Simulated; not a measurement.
**Bilayer ZrSe3: simulated STM**

Aim: relax bilayer ZrSe3, then simulate its STM images at several biases.

Computed with an electronic-structure code (DFT PBE+D3(BJ), scalar-relativistic, plane waves, PAW, unless a step's input says otherwise).

## Step 1: The starting structure

The structure is monoclinic, space group P2_1/m (No. 11). Conventional cell: a = 5.410 Å, b = 3.770 Å, c = 32.572 Å, α = 90.00°, β = 90.00°, γ = 90.00°. Around Se (site symmetry m) lie 1 Se at 2.35 Å and 2 Zr at 2.74 Å. Around Se (site symmetry m) lie 1 Se at 2.35 Å and 2 Zr at 2.73 Å. Zr (site symmetry m) has 8 Se at 2.72 to 2.89 Å as nearest neighbours. Around Se (site symmetry m) lie 4 Zr at 2.72 to 2.89 Å.

Coordinates:

```cif
data_structure
_symmetry_space_group_name_H-M 'P 1'
_symmetry_Int_Tables_number 1
_cell_length_a 3.7700
_cell_length_b 5.4100
_cell_length_c 32.5715
_cell_angle_alpha 90.000
_cell_angle_beta 90.000
_cell_angle_gamma 90.000
_cell_volume 664.32
loop_
_atom_site_label
_atom_site_type_symbol
_atom_site_fract_x
_atom_site_fract_y
_atom_site_fract_z
_atom_site_occupancy
Se1 Se 0.25000 0.62147 0.26096 1
Se2 Se 0.25000 0.18710 0.26269 1
Zr1 Zr 0.75000 0.40880 0.31101 1
Se3 Se 0.75000 0.90609 0.34093 1
Se4 Se 0.25000 0.40992 0.37142 1
Zr2 Zr 0.25000 0.90721 0.40134 1
Se5 Se 0.75000 0.12890 0.44966 1
Se6 Se 0.75000 0.69454 0.45139 1
Se7 Se 0.25000 0.39347 0.54861 1
Se8 Se 0.25000 0.95910 0.55034 1
Zr3 Zr 0.75000 0.18080 0.59866 1
Se9 Se 0.75000 0.67809 0.62858 1
Se10 Se 0.25000 0.18192 0.65907 1
Zr4 Zr 0.25000 0.67921 0.68899 1
Se11 Se 0.75000 0.90091 0.73731 1
Se12 Se 0.75000 0.46654 0.73904 1
```

Two layers cut from the bulk, bulk lattice in the plane.

## Step 2: Relaxing the atoms

input.yaml

```yaml
crystal:
  lattice:
    - [3.77, 0.0, 0.0]
    - [0.0, 5.41, 0.0]
    - [0.0, 0.0, 32.5715271648]
  atoms:
    - { symbol: Se, position: [0.25, 0.62147016, 0.2609641223] }
    - { symbol: Se, position: [0.25, 0.18710217, 0.2626900117] }
    - { symbol: Zr, position: [0.75, 0.40879848, 0.311014954] }
    - { symbol: Se, position: [0.75, 0.90608667, 0.3409303999] }
    - { symbol: Se, position: [0.25, 0.40991887, 0.3714211319] }
    - { symbol: Zr, position: [0.25, 0.90720706, 0.4013365778] }
    - { symbol: Se, position: [0.75, 0.12890337, 0.4496615201] }
    - { symbol: Se, position: [0.75, 0.69453538, 0.4513874095] }
    - { symbol: Se, position: [0.25, 0.39347201, 0.5486125905] }
    - { symbol: Se, position: [0.25, 0.95910402, 0.5503384799] }
    - { symbol: Zr, position: [0.75, 0.18080033, 0.5986634222] }
    - { symbol: Se, position: [0.75, 0.67808852, 0.6285788681] }
    - { symbol: Se, position: [0.25, 0.18192072, 0.6590696001] }
    - { symbol: Zr, position: [0.25, 0.67920891, 0.688985046] }
    - { symbol: Se, position: [0.75, 0.90090522, 0.7373099883] }
    - { symbol: Se, position: [0.75, 0.46653723, 0.7390358777] }
basis:
  ecutwfc: 420.0
  fft_grid_basis: typed
kpoints:
  mp_grid: { grid: [7, 5, 1] }
hamiltonian:
  xc: pbe
  dispersion: d3bj
  pseudopotentials: { kind: paw }
scf:
  occupations: { method: gaussian, width: 0.05 }
output:
  forces: true
  eigenvalues: true
efield:
  axis: 3
  dipole_correction: true
  ramp_width: 0.04
relax:
  adjacent_minimum: "off"
  f_tol: 0.04
  max_steps: 40
```

Started as:

```sh
$ dft run input.yaml --threads 4 --pin off --max-ram 8847MiB --backend cpu --events-out ev --progress --plain --runs-dir out
```

What it wrote:

```text
Warning: RAYON_NUM_THREADS=4 ignored (pool sized by the plan → 4); use --threads N
Engine: dft, aarch64-unknown-linux-gnu
Pseudopotentials: kind: paw
Pseudopotential: Se, paw, valence charge 16, recommended cutoff 420 eV (normal), Se.paw
Pseudopotential: Zr, paw, valence charge 12, recommended cutoff 420 eV (normal), Zr.paw
Functional definition: PBE
  parameter kappa = 0.804
  parameter beta = 0.06672455060314922
  exchange = pbe_x(kappa = kappa, mu = beta*pi^2/3)
  correlation = pbe_c(beta = beta)
Crystal: 16 atoms, lattice volume = 664.319 Å³
Basis set: ecut = 420 eV, 12911 PW (Γ), exchange–correlation on 54×80×450 points (8 copies of the dense FFT grid, shifted against one another)
Bands: 144, of which v1, the nominal top of the filled ones, is band 120 counted from 1 (119 counted from 0)
Symmetry: 2 space group operations
k-points: 12 of 35 (time reversal used)
Non-local potential: Se, projectors of the file, l = 0: 2, l = 1: 2, l = 2: 3, l = 3: 1
Non-local potential: Zr, projectors of the file, l = 0: 3, l = 1: 2, l = 2: 2, l = 3: 2
PAW form: soft (Blöchl's): semilocal exchange-correlation on the pseudo side does not see the compensation charge
PAW one-centre angular grid: Se, 590 points (default); XC on 64 Gauss nodes
PAW one-centre angular grid: Zr, 590 points (default); XC on 64 Gauss nodes
Initial density: superposition of atomic densities (neutral atoms: chi_scale 0, normalization atom), corrected by the library's trained network
Initial wavefunctions: pseudopotential atomic-orbital guess
Functional: x = pbe(κ = 0.804, μ = 0.2195149727645171), c = pbe(β = 0.06672455060314922)
SCF iter   1: F=—  HF=-82387.091043 eV  |F-HF|=—  |Δ(HF+E_count)|=         —  Δρ=2.87e-3  dr2=1.20e-1  ethr=1.77e-3  p=-0.000 e·Å  D=-5.47e-15 V/Å  ΔV_dip=0.00 eV  dr2_dipole=1.20e-8  V_vac-E_F(+/−)=5.16/5.16 eV  ⟨swp⟩=6.2  Hψ=6588  notcnv=0  defer=46
efield: sawtooth ramp at fractional position 0.9800 (placed from the atoms, in the widest stretch of the axis that holds none; the zero of the levels goes with the place), width 0.0400; the density the first Hamiltonian is built on has a dipole p = -0.000 e·Å; the dipole correction subtracts the counter field D = -5.47e-15 V/Å, which shifts the + side's vacuum level by +0.00 eV against the − side's; the planar-averaged density in the ramp window peaks in size at 7.3e-6 e/Å³
preconditioner: auto → Resta (q_TF=auto, 2.302 Å⁻¹)  ε∞=3.5  [insulator: Δε(μ)=0.679 eV  Ē_g=8.535 eV  σ=0.050 eV  W_gap=1.00  n_scr=142 (ndim 8)  ℏωp=13.5 eV  f_vac=0.436  D(μ)=0.00/eV (n_scr^D=0)  ε∞_Penn≈3.5  vacuum switching on, ρ_ref=5.3e-3 e/Å³]
SCF iter   2: F=—  HF=-82387.089362 eV  |F-HF|=—  |Δ(HF+E_count)|=   1.68e-3  Δρ=1.57e-3  dr2=1.38e-2  ethr=4.99e-5  p=-0.000 e·Å  D=-1.68e-5 V/Å  ΔV_dip=0.00 eV  dr2_dipole=2.99e-8  V_vac-E_F(+/−)=5.01/5.01 eV  ⟨swp⟩=2.0  Hψ=2501  notcnv=0  defer=230
SCF iter   3: F=—  HF=-82387.092118 eV  |F-HF|=—  |Δ(HF+E_count)|=   2.76e-3  Δρ=8.67e-4  dr2=3.43e-3  ethr=5.75e-6  p=-0.000 e·Å  D=-9.58e-7 V/Å  ΔV_dip=0.00 eV  dr2_dipole=1.76e-9  V_vac-E_F(+/−)=5.01/5.01 eV  ⟨swp⟩=2.0  Hψ=1963  notcnv=0  defer=230
SCF iter   4: F=—  HF=-82387.094510 eV  |F-HF|=—  |Δ(HF+E_count)|=   2.39e-3  Δρ=3.69e-4  dr2=9.15e-4  ethr=1.43e-6  p=-0.000 e·Å  D=-1.10e-5 V/Å  ΔV_dip=0.00 eV  dr2_dipole=2.74e-8  V_vac-E_F(+/−)=4.99/4.99 eV  ⟨swp⟩=2.0  Hψ=1930  notcnv=0  defer=230
SCF iter   5: F=—  HF=-82387.094928 eV  |F-HF|=—  |Δ(HF+E_count)|=   4.18e-4  Δρ=9.37e-5  dr2=1.28e-4  ethr=3.81e-7  p=0.000 e·Å  D=6.00e-6 V/Å  ΔV_dip=-0.00 eV  dr2_dipole=1.14e-8  V_vac-E_F(+/−)=4.96/4.97 eV  ⟨swp⟩=2.1  Hψ=2082  notcnv=0  defer=230
SCF iter   6: F=-82387.094948 eV  HF=-82387.094949 eV  |F-HF|=7.36e-7  |Δ(HF+E_count)|=   2.07e-5  Δρ=3.14e-5  dr2=1.07e-5  ethr=1.67e-8  p=-0.000 e·Å  D=-1.50e-6 V/Å  ΔV_dip=0.00 eV  dr2_dipole=4.47e-10  V_vac-E_F(+/−)=4.96/4.96 eV  ⟨swp⟩=10.8  Hψ=8437  notcnv=0
SCF 1 converged in 6 iterations: F = -82387.094948 eV  dr2 = 1.07e-5
relax step   1: F+E_penalty+E_count = -82387.09494790 eV  Δ(F+E_penalty+E_count) = +0.000e0 eV  max|allowed force component| = 3.815e-1 eV/Å  Δτ_max = 0.0000 Å  (6 SCF iters, dr2 threshold 4.00e-5 eV, accepted)
[... 13 lines left out ...]
relax step   2: F+E_penalty+E_count = -82387.01129298 eV  Δ(F+E_penalty+E_count) = +8.365e-2 eV  max|allowed force component| = 4.500e-1 eV/Å  Δτ_max = 0.1944 Å  (7 SCF iters, dr2 threshold 9.09e-6 eV, rejected (line search))
[... 12 lines left out ...]
relax step   3: F+E_penalty+E_count = -82387.13413326 eV  Δ(F+E_penalty+E_count) = -3.919e-2 eV  max|allowed force component| = 6.182e-2 eV/Å  Δτ_max = 0.0600 Å  (9 SCF iters, accepted)
[... 10 lines left out ...]
relax step   4: F+E_penalty+E_count = -82387.13822765 eV  Δ(F+E_penalty+E_count) = -4.094e-3 eV  max|allowed force component| = 1.643e-2 eV/Å  Δτ_max = 0.0329 Å  (7 SCF iters, accepted)
SCF converged after 7 iterations
Free energy (F): -82387.138228 eV
Harris-Foulkes:  -82387.138228 eV  (|F-HF|=2.33e-8)
Internal energy: -82387.138228 eV  (E = F + TS)
E sigma→0 (E₀):  -82387.138228 eV
Fermi energy:    3.484893 eV
Dipole field:    D = -0.000002 V/Å  (p = -0.000007 e·Å, saw-weighted, corrected)
Work function:   Φ+ = 5.0256 eV   Φ− = 5.0255 eV
Levels:          The Fermi level and band energies are counted from a zero that moves with the ramp; work functions are not
--- Per-component energies (eV) ---
  E_band       = -6434.221016
  E_kinetic    = 2757.228330
  E_local      = -307327.605254  (includes V_loc(G=0)·N_el)
  E_nonlocal   = -6832.163245
  E_hartree    = 152305.130792
  E_xc         = -1903.024827
  E_vxc        = -1949.587646  (∫ρ·V_xc dr)
  E_paw        = -34750.089486  (= ΣΔE_a)
  E_vpaw       = 2307.644785  (= ΣTr[D̂ρ^β])
  E_aug_tail   = -0.007092  (compensation charges beyond the density's cutoff)
  E_efield     = 0.000000  (sawtooth field / dipole correction)
  E_vefield    = 0.000000  (∫n·V_field dr)
  E_ewald      = 113369.259849
  E_disp       = -5.867295  (pairwise vdW)
  E_smearing   = -0.000000  (= −TS)
  E_closure    = 0.000000  (closes the sum)
  Σ components = -82387.138228   (vs F -82387.138228, Δ=0.00e0)
--- Forces (eV/Å), atoms counted from 1 ---
  atom   1  Se     0.00000000    -0.00875099     0.01141812
  atom   2  Se     0.00000000     0.00883689     0.00100478
  atom   3  Zr     0.00000000    -0.00400729    -0.01110133
  atom   4  Se     0.00000000     0.00310479    -0.00975980
  atom   5  Se     0.00000000     0.00017328     0.01185666
  atom   6  Zr     0.00000000    -0.00105125     0.01642661
  atom   7  Se     0.00000000    -0.00513580    -0.00517315
  atom   8  Se     0.00000000     0.00642931     0.00247712
  atom   9  Se     0.00000000    -0.00642908    -0.00247756
  atom  10  Se     0.00000000     0.00513608     0.00517306
  atom  11  Zr     0.00000000     0.00105173    -0.01642475
  atom  12  Se     0.00000000    -0.00017362    -0.01185702
  atom  13  Se     0.00000000    -0.00310510     0.00975873
  atom  14  Zr     0.00000000     0.00400750     0.01110302
  atom  15  Se     0.00000000    -0.00883667    -0.00100519
  atom  16  Se     0.00000000     0.00875076    -0.01141842
  max |Σ_I F_I| component: 8.91e-7 eV/Å
--- Band table (eV; the first three rows and the last of 12) ---
  k-point 0: bands = ["-45.8965", "-45.8965", "-45.8798", "-45.8798", "-44.6239", "-44.6239", "-44.5888", "-44.5888", "-44.5416", "-44.5416", "-44.5315", "-44.5315", "-44.5260", "-44.5258", "-44.5087", "-44.5087", "-44.4968", "-44.4968", "-44.4943", "-44.4943", "-44.4895", "-44.4895", "-44.4871", "-44.4871", "-44.4678", "-44.4678", "-44.4576", "-44.4575", "-44.3307", "-44.3305", "-44.3276", "-44.3276", "-44.3018", "-44.3017", "-44.2990", "-44.2990", "-44.2854", "-44.2854", "-44.2825", "-44.2825", "-44.2748", "-44.2748", "-44.2720", "-44.2720", "-43.6542", "-43.6542", "-43.6512", "-43.6512", "-43.6425", "-43.6425", "-43.6407", "-43.6407", "-43.6393", "-43.6393", "-43.6390", "-43.6390", "-43.6329", "-43.6329", "-43.6287", "-43.6287", "-43.6272", "-43.6272", "-43.6209", "-43.6209", "-24.0068", "-24.0068", "-23.9755", "-23.9754", "-23.9095", "-23.9095", "-23.8920", "-23.8920", "-23.8464", "-23.8464", "-23.8278", "-23.8278", "-11.5445", "-11.3885", "-11.3369", "-11.2374", "-9.6119", "-9.5899", "-8.6152", "-8.6151", "-7.8622", "-7.8393", "-7.8010", "-7.8010", "-2.6932", "-2.6303", "-2.3737", "-2.3469", "-1.8792", "-1.4956", "-1.1910", "-1.1902", "-0.7163", "-0.1582", "0.1082", "0.2489", "0.2491", "0.3088", "0.7716", "0.8142", "1.2576", "1.3018", "1.9349", "2.1701", "2.1967", "2.3508", "2.4498", "2.5063", "2.5136", "2.5287", "2.6184", "2.6220", "3.0637", "3.0792", "3.1715", "3.2277", "3.8432", "3.8973", "4.3859", "4.4649", "5.9178", "5.9336", "6.0546", "6.0708", "6.2658", "6.2752", "6.4254", "6.4327", "6.5513", "6.6238", "6.7222", "6.7351", "6.7488", "6.7605", "7.4684", "7.5149", "7.5925", "7.6717", "7.8144", "8.0176"]
[... 3 lines left out ...]
--- Relaxed structure (4 steps of the walk, 3 accepted, 0 SCFs on fresh bases) ---
  F+E_penalty+E_count = -82387.13822765 eV   max|allowed force component| = 1.643e-2 eV/Å
  atoms:
    - { symbol: Se, position: [0.25, 0.625087766390211, 0.2626913923342268] }
    - { symbol: Se, position: [0.25, 0.18474829406630983, 0.2634745982986112] }
    - { symbol: Zr, position: [0.7500000000000001, 0.40675341422626127, 0.31267829562135463] }
    - { symbol: Se, position: [0.7500000000000001, 0.9060620144154505, 0.34203445471891447] }
    - { symbol: Se, position: [0.25, 0.4070273635077395, 0.37364092860653514] }
    - { symbol: Zr, position: [0.25, 0.9063622607611999, 0.4029712868096418] }
    - { symbol: Se, position: [0.7500000000000001, 0.1320520985273275, 0.4510937407677021] }
    - { symbol: Se, position: [0.7500000000000001, 0.6920738454798644, 0.4536449337092785] }
    - { symbol: Se, position: [0.25, 0.39593349147106643, 0.5463550654802569] }
    - { symbol: Se, position: [0.25, 0.9559552380788334, 0.5489062605402659] }
    - { symbol: Zr, position: [0.7500000000000001, 0.18164509312396732, 0.59702870728681] }
    - { symbol: Se, position: [0.7500000000000001, 0.6809800215047426, 0.6263590746473139] }
    - { symbol: Se, position: [0.25, 0.18194539474580132, 0.6579655505451866] }
    - { symbol: Zr, position: [0.25, 0.6812540001277168, 0.6873216989072938] }
    - { symbol: Se, position: [0.7500000000000001, 0.9032591430381328, 0.736525399719963] }
    - { symbol: Se, position: [0.7500000000000001, 0.46291968053537597, 0.7373086120066459] }
```

It took 2.9 min on 4 threads of Arm Neoverse V2, shared host; peak memory 2.4 GiB.

The steps of the relaxation:

```
step  energy from step 1 (eV/cell)  largest force component (eV/Å)
   1                        0.0000                          0.3815
   2                        0.0837                          0.4500
   3                       -0.0392                          0.0618
   4                       -0.0433                          0.0164
```

Step 1 is the start. Step 2 was tried and not accepted.

The cell repeats along c, and a dipole correction in the vacuum removes the field between the copies.

From the log: gap on the mesh 0.52 eV (a mesh can miss band crossings, so it may be none).

(Continued in part 2 of 2.)
